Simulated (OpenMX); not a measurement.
The system is Si2N3.

```
CELL_PARAMETERS angstrom
4.61950 -2.76664 0.00000
4.61950 2.76664 0.00000
0.00000 0.00000 4.94681
ATOMIC_POSITIONS crystal
Si 0.32985 0.02396 0.50713
Si 0.97528 0.66938 0.50713
Si 0.66837 0.97628 0.00713
Si 0.02295 0.33086 0.00713
N 0.34154 0.10393 0.16719
N 0.89530 0.65769 0.16719
N 0.65669 0.89630 0.66719
N 0.10293 0.34254 0.66719
N 0.77640 0.22283 0.02536
N 0.23070 0.77622 0.51737
```

The cell comes from a database or a generator and needn't be the stable form of this composition.

The cell isn't the ideal one: atom 10 moved 0.06 Å.

Base run:

* Program: OpenMX 3.8.5
* Functional: PBE
* Potentials or basis: OpenMX 2013 PBE set, Si7.0-s2p2d1, N6.0-s2p2d1, grid cutoff 400 Ry
* k mesh: 7 × 7 × 7
* Occupations: fermi-dirac, width 0.05 eV
* Spin: no spin polarisation

Its results: pressure 3.3 GPa; largest force 1.925 eV/Å.

**Question.** The run is repeated on the same cell with these changes: functional from PBE to LDA; potentials or basis from OpenMX 2013 PBE set, Si7.0-s2p2d1, N6.0-s2p2d1, grid cutoff 400 Ry to OpenMX 2013 LDA set, Si7.0-s2p2d1, N6.0-s2p2d1, grid cutoff 400 Ry. What comes out?

**Answer.** Pressure -4.2 GPa; largest force 1.863 eV/Å.

Caveats: the basis of atomic orbitals isn't converged, which shifts pressures, moduli and gaps; forces of over 1 eV/Å show positions far from the minimum, so gaps and moduli don't describe the material at rest.

Wall times with 10 atoms in the input: PBE band structure, 6.1 min on one thread of Intel Xeon 6975P-C (Granite Rapids); LDA band structure, 6.4 min on one thread of Arm Neoverse V2. Launch command: `openmx Si2N3.dat -nt 1 > Si2N3.std`. Each time covers all that its run computed. The hosts were shared, so the times are rough.
